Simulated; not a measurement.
**MgSe: band gap under strain**

How does strain move the band edges of MgSe in the database structure, and do the functionals agree on it? States: no strain; -1.4 % biaxial strain in x and y, z held; -6.0 % shear in the xy plane.

Code: an electronic-structure code. PAW datasets, plane waves. (Simulation; spin polarisation is off.)

### Step 1. Starting point

The unstrained cell was relaxed with r2SCAN; in each strained cell the atoms were relaxed again with r2SCAN. Names of k-points are those of the unstrained zone, where strain can split equivalent points. First state: no strain.

It is hexagonal, P6_3mc (No. 186); a = 4.223 Å, c = 6.813 Å in the conventional setting, 26.30 Å³ an atom. Near Mg stand 4 Se at 2.57–2.58 Å; near Se stand 4 Mg at 2.57–2.58 Å.

The structure in full:

```xyz
4
Lattice="4.2227 0.0000 0.0000 -2.1113 3.6570 0.0000 0.0000 0.0000 6.8125" Properties=species:S:1:pos:R:3 pbc="T T T"
Mg    2.1113    1.2190    3.3934
Mg    0.0000    2.4380    6.7996
Se    2.1113    1.2190    5.9739
Se    0.0000    2.4380    2.5676
```

### Step 2. No strain: PBE

Contents of input.yaml:

```yaml
crystal:
  lattice:
    - [4.2226887428, 0.0, 0.0]
    - [-2.1113443714, 3.6569557235, 0.0]
    - [0.0, 0.0, 6.8125440665]
  atoms:
    - { symbol: Mg, position: [0.6666666667, 0.3333333333, 0.4981034782] }
    - { symbol: Mg, position: [0.3333333333, 0.6666666667, 0.9981034782] }
    - { symbol: Se, position: [0.6666666667, 0.3333333333, 0.8768965218] }
    - { symbol: Se, position: [0.3333333333, 0.6666666667, 0.3768965218] }
kpoints:
  mp_grid: { grid: [12, 12, 4] }
  band_path:
    path:
      - [0.0, 0.0, 0.0]
      - [0.5, 0.0, 0.0]
      - [0.3333333333, 0.3333333333, 0.0]
      - [0.0, 0.0, 0.5]
      - [0.5, 0.0, 0.5]
      - [0.3333333333, 0.3333333333, 0.5]
    npoints: 1
hamiltonian:
  xc: pbe
scf:
  occupations: { method: fermi_dirac, width: 0.02 }
  n_extra_bands: 5
output:
  forces: true
  stress: true
  eigenvalues: true
  write_density: true
  write_potential: true
  elf: true
  volumetric_format: npy
```

On the command line:

```bash
dft run input.yaml --threads 4 --pin off --max-ram 4608MiB --backend cpu --events-out ev --progress --plain --runs-dir out
```

The runs that follow: No strain: r2SCAN; No strain: HSE06; -1.4 % biaxial strain in x and y, z held: PBE; -1.4 % biaxial strain in x and y, z held: r2SCAN; -1.4 % biaxial strain in x and y, z held: HSE06; -6.0 % shear in the xy plane: PBE; -6.0 % shear in the xy plane: r2SCAN; -6.0 % shear in the xy plane: HSE06.

Q: Predict the outcome of this session.

As calculated:

Least gap in eV (negative: overlap), with the change from the unstrained cell in brackets:

| state | volume change (%) | PBE | r2SCAN | HSE06 |
| --- | --- | --- | --- | --- |
| no strain | +0.0 | 2.66 | 3.35 | 3.63 |
| -1.4 % biaxial strain in x and y, z held | -2.7 | 2.82 (+0.16) | 3.52 (+0.17) | 3.80 (+0.17) |
| -6.0 % shear in the xy plane | -0.1 | 2.58 (-0.08) | 3.27 (-0.08) | 3.56 (-0.07) |

The largest move of the HSE06 gap in the table is +0.170 eV, under -1.4 % biaxial strain in x and y, z held. PBE and HSE06 differ by 0.97 eV on the unstrained gap, and by at most 0.01 eV on its change: PBE follows the response to strain far better than the gap itself.

Wall-clock times with 4 atoms in the input: PBE single point (3 runs), 2.3 to 8.8 s each; r2SCAN single point (3 runs), 5.3 to 18 s each; HSE06 single point (3 runs), 53 s to 1.7 min each. They ran on 4 threads of Intel Xeon 6975P-C (Granite Rapids). The times give a sense of scale, and aren't a controlled comparison. The hosts were shared, and the program was a development build.
